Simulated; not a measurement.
# PdPt: structure types compared

2 trial structures of PdPt are relaxed, then compared.

Program: an electronic-structure code. Level of theory: DFT PBE, scalar-relativistic, plane waves, PAW. These are calculated values, not measurements.

## Step 1: The system as given

It takes space group R-3m (No. 166, trigonal). Conventional cell: a = 2.767 Å, b = 2.767 Å, c = 13.681 Å, α = 90.00°, β = 90.00°, γ = 120.00°. Pd (site symmetry -3m) is surrounded by 6 Pd at 2.77 Å and 6 Pt at 2.78 Å. Pt (site symmetry -3m) is surrounded by 6 Pt at 2.77 Å and 6 Pd at 2.78 Å.

Coordinates:

```xyz
2
Lattice="1.3834 0.7987 4.5604 -1.3834 0.7987 4.5604 0.0000 -1.5974 4.5604" Properties=species:S:1:pos:R:3 pbc="T T T"
Pd    0.0000    0.0000    0.0000
Pt    0.0000    0.0000    6.8406
```

This is candidate A: structure listed in a database for this formula (R-3m, No. 166).

## Step 2: A first look at the start (candidate A)

input.yaml

```yaml
crystal:
  lattice:
    - [1.3834012978, 0.7987071117, 4.5603668681]
    - [-1.3834012978, 0.7987071117, 4.5603668681]
    - [0.0, -1.5974142233, 4.5603668681]
  atoms:
    - { symbol: Pd, position: [0.0, 0.0, 0.0] }
    - { symbol: Pt, position: [0.5, 0.5, 0.5] }
basis:
  ecutwfc: 420
kpoints:
  mp_grid: { grid: [6, 6, 6] }
hamiltonian:
  xc: pbe
scf:
  occupations: { method: gaussian, width: 0.1 }
  lower_state_search: "off"
output:
  forces: true
  stress: true
  eigenvalues: true
```

Started as:

```sh
$ dft run input.yaml --threads 1 --pin off --max-ram 2560MiB --backend cpu --events-out ev --progress --plain --runs-dir out
```

The program printed, cut to the lines that bear on the results:

```text
[...]
SCF converged after 7 iterations
Free energy (F): -19496.018515 eV
[...]
E sigma→0 (E₀):  -19496.008293 eV
Entropy (-TS):   -0.020445 eV (-10.222 meV/atom)
Fermi energy:    21.155183 eV
[...]
--- Forces (eV/Å), atoms counted from 1 ---
  atom   1  Pd     0.00000000     0.00000000    -0.00000000
  atom   2  Pt    -0.00000000     0.00000000     0.00000000
[...]
--- Stress (GPa, compression-positive) ---
        4.343388       0.000000       0.000000
       -0.000000       4.343388      -0.000000
       -0.000000      -0.000000       2.545143
  P = ⅓ Tr σ = 3.7440 GPa (37.440 kbar)
--- Band table (eV; the first three rows and the last of 32) ---
  k-point 0: bands = ["-77.0624", "-63.0321", "-31.2702", "-31.1088", "-31.1088", "-28.7989", "-28.5752", "-28.5752", "12.3781", "15.1904", "17.7671", "17.7671", "17.9556", "18.1887", "18.1887", "19.8149", "19.8149", "21.2040", "21.2040", "21.4374", "27.6495", "36.3317"]
[...]
```

Wall time 1.4 s (1 thread of Arm Neoverse V1, shared host); peak memory 0.29 GiB.

The probe gives pressure 3.7 GPa, largest force 0.00 eV/Å, gap on this mesh none (metal). The gap decides the next run's mesh: 24×24×24 points.

## Step 3: Relaxing cell and atoms (candidate A)

Edit input.yaml of step 2 so:

```diff
@@ -11,3 +11,3 @@
 kpoints:
-  mp_grid: { grid: [6, 6, 6] }
+  mp_grid: { grid: [24, 24, 24] }
 hamiltonian:
@@ -16,3 +16,2 @@
   occupations: { method: gaussian, width: 0.1 }
-  lower_state_search: "off"
 output:
@@ -21 +20,6 @@
   eigenvalues: true
+relax:
+  adjacent_minimum: "off"
+  f_tol: 0.01
+  max_steps: 80
+  cell: { stress_tol: 0.05 }
```

Started as:

```sh
$ dft run input.yaml --threads 1 --pin off --max-ram 2560MiB --backend cpu --events-out ev --progress --plain --runs-dir out
```

The program printed:

```text
Warning: RAYON_NUM_THREADS=1 ignored (pool sized by the plan → 1); use --threads N
basis.fft_grid_basis auto: the FFT boxes are laid along the combinations [[1, 0, -1], [0, 1, -1], [0, 0, 1]] of the cell's own vectors, 2.767, 2.767 and 4.832 Å long. The dense box has 20×20×36 points. Along the cell's own vectors, as sized, it would have 36×36×36, 3.24 times as many. Of the 12 symmetry operations that the crystal satisfies within crystal.symmetry.tolerance (time reversal apart; of a slab, those that keep its plane) the dense box along the cell's own vectors carries 12, and the one as laid loses 8 of those. basis.fft_grid_basis: typed keeps the cell's own vectors: state it where this run's energies or levels are differenced outside the engine with another run's, or held beside a run that keeps those vectors.
Engine: dft, aarch64-unknown-linux-gnu
Pseudopotentials: kind: paw
Pseudopotential: Pd, paw, valence charge 18, recommended cutoff 420 eV (normal), Pd.paw
Pseudopotential: Pt, paw, valence charge 18, recommended cutoff 420 eV (normal), Pt.paw
Functional definition: PBE
  parameter kappa = 0.804
  parameter beta = 0.06672455060314922
  exchange = pbe_x(kappa = kappa, mu = beta*pi^2/3)
  correlation = pbe_c(beta = beta)
Crystal: 2 atoms, lattice volume = 30.233 Å³
Basis set: ecut = 420 eV, 591 PW (Γ), FFT grids on a1−a3, a2−a3, a3, exchange–correlation on 40×40×72 points (8 copies of the dense FFT grid, shifted against one another)
Bands: 22, of which v1, the nominal top of the filled ones, is band 18 counted from 1 (17 counted from 0)
Symmetry: 12 space group operations
Space group: R-3m (ITA 166), of the structure as read, at distance tolerance 3.1e-5 Å
k-points: 1313 of 13824
Non-local potential: Pd, projectors of the file, l = 0: 2, l = 1: 2, l = 2: 2, l = 3: 1
Non-local potential: Pt, projectors of the file, l = 0: 3, l = 1: 2, l = 2: 2, l = 3: 1
PAW form: soft (Blöchl's): semilocal exchange-correlation on the pseudo side does not see the compensation charge
PAW one-centre angular grid: Pd, 590 points (default); XC on 64 Gauss nodes
PAW one-centre angular grid: Pt, 590 points (default); XC on 64 Gauss nodes
Initial density: superposition of atomic densities (neutral atoms: chi_scale 0, normalization atom), corrected by the library's trained network
Initial wavefunctions: pseudopotential atomic-orbital guess
Functional: x = pbe(κ = 0.804, μ = 0.2195149727645171), c = pbe(β = 0.06672455060314922)
SCF iter   1: F=—  HF=-19495.938325 eV  |F-HF|=—  |Δ(HF+E_count)|=         —  Δρ=4.95e-3  dr2=7.10e-3  ethr=1.77e-3  ⟨swp⟩=5.1  Hψ=116834  notcnv=0
preconditioner: auto → Kerker (q_TF=auto, 2.809 Å⁻¹)  [metal: Δε(μ)=0.001 eV  Ē_g=9.377 eV  σ=0.100 eV  W_gap=0.01  n_scr=16 (ndim 8)  ℏωp=30.2 eV  f_vac=0.000  D(μ)=3.98/eV (n_scr^D=60)]
SCF iter   2: F=—  HF=-19495.939493 eV  |F-HF|=—  |Δ(HF+E_count)|=   1.17e-3  Δρ=2.60e-3  dr2=2.08e-3  ethr=1.97e-5  ⟨swp⟩=1.7  Hψ=43702  notcnv=0
SCF iter   3: F=—  HF=-19495.939573 eV  |F-HF|=—  |Δ(HF+E_count)|=   7.99e-5  Δρ=3.10e-4  dr2=7.88e-5  ethr=5.78e-6  ⟨swp⟩=1.0  Hψ=28886  notcnv=0
SCF iter   4: F=—  HF=-19495.939561 eV  |F-HF|=—  |Δ(HF+E_count)|=   1.22e-5  Δρ=1.10e-4  dr2=5.71e-6  ethr=2.19e-7  ⟨swp⟩=1.0  Hψ=28892  notcnv=0
SCF iter   5: F=—  HF=-19495.939560 eV  |F-HF|=—  |Δ(HF+E_count)|=   1.13e-6  Δρ=2.94e-5  dr2=3.79e-7  ethr=1.59e-8  ⟨swp⟩=2.6  Hψ=44502  notcnv=0
SCF iter   6: F=-19495.939560 eV  HF=-19495.939560 eV  |F-HF|=1.32e-8  |Δ(HF+E_count)|=   2.72e-9  Δρ=7.77e-6  dr2=1.86e-8  ethr=2.78e-10  ⟨swp⟩=4.3  Hψ=98786  notcnv=0
SCF 1 converged in 6 iterations: F = -19495.939560 eV  dr2 = 1.86e-8
relax step   1: F+E_penalty+E_count = -19495.93955958 eV  Δ(F+E_penalty+E_count) = +0.000e0 eV  max|allowed force component| = 3.366e-29 eV/Å  Δτ_max = 0.0000 Å  P = +4.398 GPa  Ω = 30.233 Å³  (6 SCF iters, dr2 threshold 1.00e-7 eV, accepted)
Crystal: 2 atoms, lattice volume = 31.632 Å³
Basis set: ecut = 420 eV, 633 PW (Γ), FFT grids on a1−a3, a2−a3, a3, exchange–correlation on 40×40×72 points (8 copies of the dense FFT grid, shifted against one another)
Initial density: handed on by an earlier stage of this run
Initial wavefunctions: those handed on with the density
iter 1 solved again at ethr=3.45e-5 eV; its pass at ethr=3.10e-3 eV (dr2=1.24e-2 eV) is discarded
SCF iter   1: F=—  HF=-19495.936086 eV  |F-HF|=—  |Δ(HF+E_count)|=         —  Δρ=5.14e-3  dr2=1.24e-2  ethr=3.45e-5  ⟨swp⟩=1.0  Hψ=143822  notcnv=0
preconditioner: auto → Kerker (q_TF=auto, 2.788 Å⁻¹)  [metal: Δε(μ)=0.001 eV  Ē_g=8.981 eV  σ=0.100 eV  W_gap=0.01  n_scr=16 (ndim 8)  ℏωp=29.5 eV  f_vac=0.000  D(μ)=4.29/eV (n_scr^D=60)]
SCF iter   2: F=—  HF=-19495.935044 eV  |F-HF|=—  |Δ(HF+E_count)|=   1.04e-3  Δρ=2.75e-3  dr2=3.32e-3  ethr=3.45e-5  ⟨swp⟩=1.0  Hψ=28886  notcnv=0
SCF iter   3: F=—  HF=-19495.934673 eV  |F-HF|=—  |Δ(HF+E_count)|=   3.72e-4  Δρ=5.31e-4  dr2=1.41e-4  ethr=9.21e-6  ⟨swp⟩=1.0  Hψ=28886  notcnv=0
SCF iter   4: F=—  HF=-19495.934664 eV  |F-HF|=—  |Δ(HF+E_count)|=   9.07e-6  Δρ=1.14e-4  dr2=3.72e-6  ethr=3.91e-7  ⟨swp⟩=1.4  Hψ=33331  notcnv=0
SCF iter   5: F=—  HF=-19495.934664 eV  |F-HF|=—  |Δ(HF+E_count)|=   7.21e-7  Δρ=2.37e-5  dr2=2.64e-7  ethr=1.03e-8  ⟨swp⟩=2.1  Hψ=39021  notcnv=0
SCF iter   6: F=-19495.934664 eV  HF=-19495.934664 eV  |F-HF|=9.09e-10  |Δ(HF+E_count)|=   1.37e-8  Δρ=5.32e-6  dr2=5.31e-9  ethr=5.56e-10  ⟨swp⟩=3.6  Hψ=85146  notcnv=0
SCF 2 converged in 6 iterations: F = -19495.934664 eV  dr2 = 5.31e-9
relax step   2: F+E_penalty+E_count = -19495.93466432 eV  Δ(F+E_penalty+E_count) = +4.895e-3 eV  max|allowed force component| = 5.890e-29 eV/Å  Δτ_max = 0.0000 Å  P = -4.928 GPa  Ω = 31.632 Å³  energy of the carried Pulay correction = -6.238e-4 eV  (6 SCF iters, dr2 threshold 2.00e-7 eV, rejected (line search))
Crystal: 2 atoms, lattice volume = 30.877 Å³
Basis set: ecut = 420 eV, 609 PW (Γ), FFT grids on a1−a3, a2−a3, a3, exchange–correlation on 40×40×72 points (8 copies of the dense FFT grid, shifted against one another)
iter 1 solved again at ethr=1.06e-5 eV; its pass at ethr=3.10e-3 eV (dr2=3.81e-3 eV) is discarded
SCF iter   1: F=—  HF=-19495.947895 eV  |F-HF|=—  |Δ(HF+E_count)|=         —  Δρ=2.81e-3  dr2=3.63e-3  ethr=1.06e-5  ⟨swp⟩=1.0  Hψ=141760  notcnv=0
preconditioner: auto → Kerker (q_TF=auto, 2.799 Å⁻¹)  [metal: Δε(μ)=0.000 eV  Ē_g=9.188 eV  σ=0.100 eV  W_gap=0.00  n_scr=16 (ndim 8)  ℏωp=29.9 eV  f_vac=0.000  D(μ)=4.39/eV (n_scr^D=60)]
SCF iter   2: F=—  HF=-19495.947588 eV  |F-HF|=—  |Δ(HF+E_count)|=   3.07e-4  Δρ=1.49e-3  dr2=9.59e-4  ethr=1.01e-5  ⟨swp⟩=1.0  Hψ=28886  notcnv=0
SCF iter   3: F=—  HF=-19495.947476 eV  |F-HF|=—  |Δ(HF+E_count)|=   1.13e-4  Δρ=3.02e-4  dr2=5.04e-5  ethr=2.67e-6  ⟨swp⟩=1.0  Hψ=28886  notcnv=0
SCF iter   4: F=—  HF=-19495.947471 eV  |F-HF|=—  |Δ(HF+E_count)|=   4.76e-6  Δρ=6.47e-5  dr2=1.54e-6  ethr=1.40e-7  ⟨swp⟩=1.0  Hψ=28887  notcnv=0
SCF iter   5: F=—  HF=-19495.947472 eV  |F-HF|=—  |Δ(HF+E_count)|=   9.20e-7  Δρ=1.40e-5  dr2=9.12e-8  ethr=4.29e-9  ⟨swp⟩=2.4  Hψ=40925  notcnv=0
SCF iter   6: F=—  HF=-19495.947472 eV  |F-HF|=—  |Δ(HF+E_count)|=  8.37e-10  Δρ=3.95e-6  dr2=4.68e-9  ethr=2.53e-10  ⟨swp⟩=2.1  Hψ=42784  notcnv=0
SCF iter   7: F=—  HF=-19495.947472 eV  |F-HF|=—  |Δ(HF+E_count)|=  6.62e-10  Δρ=7.56e-7  dr2=1.24e-10  ethr=1.30e-11  ⟨swp⟩=1.1  Hψ=29505  notcnv=0
SCF iter   8: F=-19495.947472 eV  HF=-19495.947472 eV  |F-HF|=7.28e-12  |Δ(HF+E_count)|=  3.64e-11  Δρ=1.87e-7  dr2=7.29e-12  ethr=1.00e-12  ⟨swp⟩=5.1  Hψ=120076  notcnv=0
SCF 3 converged in 8 iterations: F = -19495.947472 eV  dr2 = 7.29e-12
relax step   3: F+E_penalty+E_count = -19495.94747178 eV  Δ(F+E_penalty+E_count) = -7.912e-3 eV  max|allowed force component| = 1.430e-28 eV/Å  Δτ_max = 0.0000 Å  P = -0.242 GPa  Ω = 30.877 Å³  energy of the carried Pulay correction = -2.908e-4 eV  (8 SCF iters, accepted)
Crystal: 2 atoms, lattice volume = 30.843 Å³
iter 1 solved again at ethr=3.00e-8 eV; its pass at ethr=3.10e-3 eV (dr2=1.08e-5 eV) is discarded
SCF iter   1: F=—  HF=-19495.947518 eV  |F-HF|=—  |Δ(HF+E_count)|=         —  Δρ=1.57e-4  dr2=1.13e-5  ethr=3.00e-8  ⟨swp⟩=2.2  Hψ=137006  notcnv=0
preconditioner: auto → Kerker (q_TF=auto, 2.800 Å⁻¹)  [metal: Δε(μ)=0.001 eV  Ē_g=9.196 eV  σ=0.100 eV  W_gap=0.01  n_scr=16 (ndim 8)  ℏωp=29.9 eV  f_vac=0.000  D(μ)=4.30/eV (n_scr^D=60)]
SCF iter   2: F=—  HF=-19495.947517 eV  |F-HF|=—  |Δ(HF+E_count)|=   1.28e-6  Δρ=7.81e-5  dr2=2.81e-6  ethr=3.00e-8  ⟨swp⟩=1.0  Hψ=28886  notcnv=0
SCF iter   3: F=—  HF=-19495.947517 eV  |F-HF|=—  |Δ(HF+E_count)|=   3.05e-7  Δρ=1.86e-5  dr2=2.07e-7  ethr=7.82e-9  ⟨swp⟩=1.0  Hψ=28886  notcnv=0
iter 4 did not close the SCF: its close was put off for the readings that it lacked (scf_convergence_deferred on its scf_iter line)
SCF iter   4: F=-19495.947517 eV  HF=-19495.947517 eV  |F-HF|=1.34e-9  |Δ(HF+E_count)|=   2.22e-8  Δρ=4.20e-6  dr2=4.34e-9  ethr=5.75e-10  ⟨swp⟩=1.0  Hψ=28886  notcnv=0
iter 5 did not close the SCF: its close was put off for the readings that it lacked (scf_convergence_deferred on its scf_iter line)
SCF iter   5: F=-19495.947517 eV  HF=-19495.947517 eV  |F-HF|=6.40e-10  |Δ(HF+E_count)|=  5.82e-10  Δρ=1.29e-6  dr2=9.24e-10  ethr=1.21e-11  ⟨swp⟩=2.1  Hψ=42645  notcnv=0
SCF iter   6: F=-19495.947517 eV  HF=-19495.947517 eV  |F-HF|=3.64e-12  |Δ(HF+E_count)|=  4.00e-11  Δρ=2.87e-7  dr2=2.28e-11  ethr=2.57e-12  ⟨swp⟩=1.0  Hψ=63027  notcnv=0
SCF 4 converged in 6 iterations: F = -19495.947517 eV  dr2 = 2.28e-11
relax step   4: F+E_penalty+E_count = -19495.94751672 eV  Δ(F+E_penalty+E_count) = -4.493e-5 eV  max|allowed force component| = 3.944e-31 eV/Å  Δτ_max = 0.0000 Å  P = -0.014 GPa  Ω = 30.843 Å³  energy of the carried Pulay correction = -2.756e-4 eV  (6 SCF iters, dr2 threshold 2.00e-7 eV, accepted)
Crystal: 2 atoms, lattice volume = 30.840 Å³
iter 1 solved again at ethr=3.30e-9 eV; its pass at ethr=3.10e-3 eV (dr2=1.19e-6 eV) is discarded
SCF iter   1: F=—  HF=-19495.947520 eV  |F-HF|=—  |Δ(HF+E_count)|=         —  Δρ=6.00e-5  dr2=8.32e-7  ethr=3.30e-9  ⟨swp⟩=2.2  Hψ=135059  notcnv=0
preconditioner: auto → Kerker (q_TF=auto, 2.800 Å⁻¹)  [metal: Δε(μ)=0.001 eV  Ē_g=9.197 eV  σ=0.100 eV  W_gap=0.01  n_scr=16 (ndim 8)  ℏωp=29.9 eV  f_vac=0.000  D(μ)=4.29/eV (n_scr^D=60)]
SCF iter   2: F=—  HF=-19495.947520 eV  |F-HF|=—  |Δ(HF+E_count)|=   4.65e-7  Δρ=2.58e-5  dr2=1.84e-7  ethr=2.31e-9  ⟨swp⟩=1.0  Hψ=28886  notcnv=0
SCF iter   3: F=—  HF=-19495.947520 eV  |F-HF|=—  |Δ(HF+E_count)|=   2.42e-8  Δρ=4.75e-6  dr2=1.31e-8  ethr=5.10e-10  ⟨swp⟩=1.0  Hψ=28886  notcnv=0
iter 4 did not close the SCF: its close was put off for the readings that it lacked (scf_convergence_deferred on its scf_iter line)
SCF iter   4: F=-19495.947520 eV  HF=-19495.947520 eV  |F-HF|=3.64e-10  |Δ(HF+E_count)|=   1.26e-9  Δρ=1.53e-6  dr2=5.51e-10  ethr=3.64e-11  ⟨swp⟩=1.0  Hψ=28886  notcnv=0
iter 5 did not close the SCF: its close was put off for the readings that it lacked (scf_convergence_deferred on its scf_iter line)
SCF iter   5: F=-19495.947520 eV  HF=-19495.947520 eV  |F-HF|=9.46e-11  |Δ(HF+E_count)|=  1.78e-10  Δρ=4.56e-7  dr2=1.25e-10  ethr=1.53e-12  ⟨swp⟩=2.0  Hψ=46201  notcnv=0
SCF iter   6: F=-19495.947520 eV  HF=-19495.947520 eV  |F-HF|=7.28e-12  |Δ(HF+E_count)|=  1.46e-11  Δρ=1.46e-7  dr2=3.85e-12  ethr=1.00e-12  ⟨swp⟩=1.4  Hψ=64314  notcnv=0
SCF 5 converged in 6 iterations: F = -19495.947520 eV  dr2 = 3.85e-12
relax step   5: F+E_penalty+E_count = -19495.94751954 eV  Δ(F+E_penalty+E_count) = -2.821e-6 eV  max|allowed force component| = 2.188e-28 eV/Å  Δτ_max = 0.0000 Å  P = +0.005 GPa  Ω = 30.840 Å³  energy of the carried Pulay correction = -2.743e-4 eV  (6 SCF iters, dr2 threshold 8.52e-9 eV, accepted)
Initial wavefunctions: pseudopotential atomic-orbital guess (no wavefunctions were taken with the density)
iter 1 solved again at ethr=9.26e-9 eV; its pass at ethr=3.10e-3 eV (dr2=3.33e-6 eV) is discarded
SCF iter   1: F=—  HF=-19495.947757 eV  |F-HF|=—  |Δ(HF+E_count)|=         —  Δρ=1.48e-4  dr2=2.67e-7  ethr=9.26e-9  ⟨swp⟩=3.8  Hψ=202133  notcnv=0
SCF iter   2: F=—  HF=-19495.947769 eV  |F-HF|=—  |Δ(HF+E_count)|=   1.21e-5  Δρ=7.56e-5  dr2=7.13e-8  ethr=7.43e-10  ⟨swp⟩=1.9  Hψ=47780  notcnv=0
SCF iter   3: F=—  HF=-19495.947774 eV  |F-HF|=—  |Δ(HF+E_count)|=   4.32e-6  Δρ=4.35e-6  dr2=4.20e-10  ethr=1.98e-10  ⟨swp⟩=3.0  Hψ=51391  notcnv=0
iter 4 did not close the SCF: its close was put off for the readings that it lacked (scf_convergence_deferred on its scf_iter line)
SCF iter   4: F=-19495.947774 eV  HF=-19495.947774 eV  |F-HF|=1.46e-11  |Δ(HF+E_count)|=   1.16e-8  Δρ=3.87e-7  dr2=1.24e-11  ethr=1.17e-12  ⟨swp⟩=2.9  Hψ=55327  notcnv=0
iter 5 did not close the SCF: its close was put off for the readings that it lacked (scf_convergence_deferred on its scf_iter line)
SCF iter   5: F=-19495.947774 eV  HF=-19495.947774 eV  |F-HF|=3.64e-12  |Δ(HF+E_count)|=  1.09e-11  Δρ=9.43e-8  dr2=2.50e-12  ethr=1.00e-12  ⟨swp⟩=1.0  Hψ=28886  notcnv=0
iter 6 did not close the SCF: its close was put off for the readings that it lacked (scf_convergence_deferred on its scf_iter line)
SCF iter   6: F=-19495.947774 eV  HF=-19495.947774 eV  |F-HF|=0.00e0  |Δ(HF+E_count)|=  3.64e-12  Δρ=2.21e-8  dr2=2.59e-13  ethr=1.00e-12  ⟨swp⟩=1.0  Hψ=28886  notcnv=0
iter 7 did not close the SCF: its close was put off for the readings that it lacked (scf_convergence_deferred on its scf_iter line)
SCF iter   7: F=-19495.947774 eV  HF=-19495.947774 eV  |F-HF|=0.00e0  |Δ(HF+E_count)|=  3.64e-12  Δρ=4.19e-9  dr2=1.34e-14  ethr=1.00e-12  ⟨swp⟩=1.0  Hψ=28886  notcnv=0
SCF iter   8: F=-19495.947774 eV  HF=-19495.947774 eV  |F-HF|=0.00e0  |Δ(HF+E_count)|=  3.64e-12  Δρ=1.05e-9  dr2=6.78e-16  ethr=1.00e-12  ⟨swp⟩=2.0  Hψ=84021  notcnv=0
SCF 6 converged in 8 iterations: F = -19495.947774 eV  dr2 = 6.78e-16
relax step   6: F+E_penalty+E_count = -19495.94777366 eV  Δ(F+E_penalty+E_count) = -2.541e-4 eV  max|allowed force component| = 1.178e-28 eV/Å  Δτ_max = 0.0000 Å  P = -0.006 GPa  Ω = 30.840 Å³  stress off target by 2.82e-2 GPa  SCF on the basis re-selected at this cell (its energy is not comparable with the rows above)  (8 SCF iters)
basis re-selected at this cell: Δ(F+E_penalty+E_count) = -2.541e-4 eV, ΔP = -0.011 GPa vs the last step (what re-selecting the basis moved, of the pressure what is left beyond the Pulay correction that the steps carried, after the strain that the cell walked since its last selection, with what the two solves' SCF thresholds leave and, on support functions, any second-order correction that the steps lacked; it is no measure of the basis error at this ecutwfc). This SCF's stress stands 2.82e-2 GPa from its target on what of the cell is left free (relax.cell.stress_tol is 5.00e-2 GPa) and its largest allowed force component is 1.18e-28 eV/Å (relax.f_tol is 1.00e-2 eV/Å): within both
SCF converged after 8 iterations
Free energy (F): -19495.947774 eV
Harris-Foulkes:  -19495.947774 eV  (|F-HF|=0.00e0)
Internal energy: -19495.926322 eV  (E = F + TS)
E sigma→0 (E₀):  -19495.937048 eV
Entropy (-TS):   -0.021452 eV (-10.726 meV/atom)
Fermi energy:    20.658030 eV
--- Per-component energies (eV) ---
  E_band       = -293.599899
  E_kinetic    = 1149.940531
  E_local      = -3300.823043  (includes V_loc(G=0)·N_el)
  E_nonlocal   = 416.992631
  E_hartree    = 1286.019307
  E_xc         = -430.130973
  E_vxc        = -514.033668  (∫ρ·V_xc dr)
  E_paw        = -13204.102969  (= ΣΔE_a)
  E_vpaw       = -617.715379  (= ΣTr[D̂ρ^β])
  E_aug_tail   = 0.000415  (compensation charges beyond the density's cutoff)
  E_ewald      = -5413.822221
  E_smearing   = -0.021452  (= −TS)
  E_closure    = 0.000000  (closes the sum)
  Σ components = -19495.947774   (vs F -19495.947774, Δ=0.00e0)
--- Forces (eV/Å), atoms counted from 1 ---
  atom   1  Pd    -0.00000000     0.00000000    -0.00000000
  atom   2  Pt     0.00000000     0.00000000     0.00000000
  max |Σ_I F_I| component: 1.01e-28 eV/Å
--- Stress (GPa, compression-positive) ---
        0.005419      -0.000000       0.000000
       -0.000000       0.005419      -0.000000
        0.000000      -0.000000      -0.028222
  P = ⅓ Tr σ = -0.0058 GPa (-0.058 kbar)
--- Band table (eV; the first three rows and the last of 1313) ---
  k-point 0: bands = ["-77.6045", "-63.4437", "-31.7616", "-31.6828", "-31.6828", "-29.2145", "-29.0000", "-29.0000", "11.9843", "14.8117", "17.2549", "17.2549", "17.5443", "17.7697", "17.7697", "19.3238", "19.3238", "20.6639", "20.6639", "20.9701", "26.9882", "35.7300"]
  k-point 1: bands = ["-77.6042", "-63.4431", "-31.7606", "-31.6886", "-31.6842", "-29.2142", "-29.0047", "-29.0011", "12.0471", "14.8574", "17.2200", "17.2954", "17.5654", "17.7390", "17.7959", "19.2934", "19.3303", "20.0977", "20.6458", "21.5867", "26.9916", "35.8194"]
  k-point 2: bands = ["-77.6032", "-63.4416", "-31.7578", "-31.7058", "-31.6884", "-29.2132", "-29.0186", "-29.0046", "12.2331", "14.9911", "17.1199", "17.4141", "17.5975", "17.6815", "17.8730", "19.2063", "19.3517", "19.4649", "20.5929", "22.3651", "27.0104", "36.0537"]
  k-point 1312: bands = ["-77.6045", "-63.4437", "-31.7487", "-31.6826", "-31.6826", "-29.2312", "-29.0003", "-29.0003", "13.0109", "15.1582", "17.1164", "17.5192", "17.5192", "17.5419", "18.1455", "18.1455", "19.4573", "19.4573", "19.5670", "19.5670", "33.8060", "34.6424"]
--- Relaxed structure (5 steps of the walk, 4 accepted, 1 SCFs on fresh bases) ---
  F+E_penalty+E_count = -19495.94777366 eV   max|allowed force component| = 1.178e-28 eV/Å   (the final SCF, on the basis selected at the relaxed cell)
  cell:  # Å, volume = 30.8402 Å³
    - [1.3935330423772818, 0.8045566771579169, 4.584505733850521]
    - [-1.3935330423772818, 0.8045566771579169, 4.584505733850521]
    - [5.203203647088265e-35, -1.6091133542655685, 4.584505733859341]
  atoms:
    - { symbol: Pd, position: [4.771172532981029e-36, 4.046083931209022e-36, 1.7398613484065165e-36] }
    - { symbol: Pt, position: [0.49999999999999994, 0.49999999999999994, 0.5] }
```

It took 5 min on 1 thread of Arm Neoverse V1, shared host; peak memory 0.95 GiB.

Relaxation path:

| step | E - E(step 1) (eV/cell) | largest force component (eV/Å) | pressure (GPa) | volume (Å³) |
| --- | --- | --- | --- | --- |
| 1 | 0.0000 | 0.0000 | 4.40 | 30.23 |
| 2 | 0.0049 | 0.0000 | -4.93 | 31.63 |
| 3 | -0.0079 | 0.0000 | -0.24 | 30.88 |
| 4 | -0.0080 | 0.0000 | -0.01 | 30.84 |
| 5 | -0.0080 | 0.0000 | 0.01 | 30.84 |
| 6 | -0.0082 | 0.0000 | -0.01 | 30.84 |

Step 1 is the start. Step 6 repeats the geometry before it on a plane-wave basis chosen anew for that cell, so its energy need not be comparable with the rows above. Step 2 was tried and not accepted.

Lengths and angles in the start's conventional setting:

|  | before | after | change |
| --- | --- | --- | --- |
| a (Å) | 2.767 | 2.787 | +0.7 % |
| b (Å) | 2.767 | 2.787 | +0.7 % |
| c (Å) | 13.681 | 13.754 | +0.5 % |
| volume (Å³/atom) | 15.12 | 15.42 | +2.0 % |
| shortest distance (Å) | 2.767 | 2.787 | +0.7 % |
| space group (0.01 Å) | R-3m | R-3m | same |

The run keeps the 12 symmetry operations of the start, so it could not have lowered the symmetry.

(Part 1 of 3 ends here.)
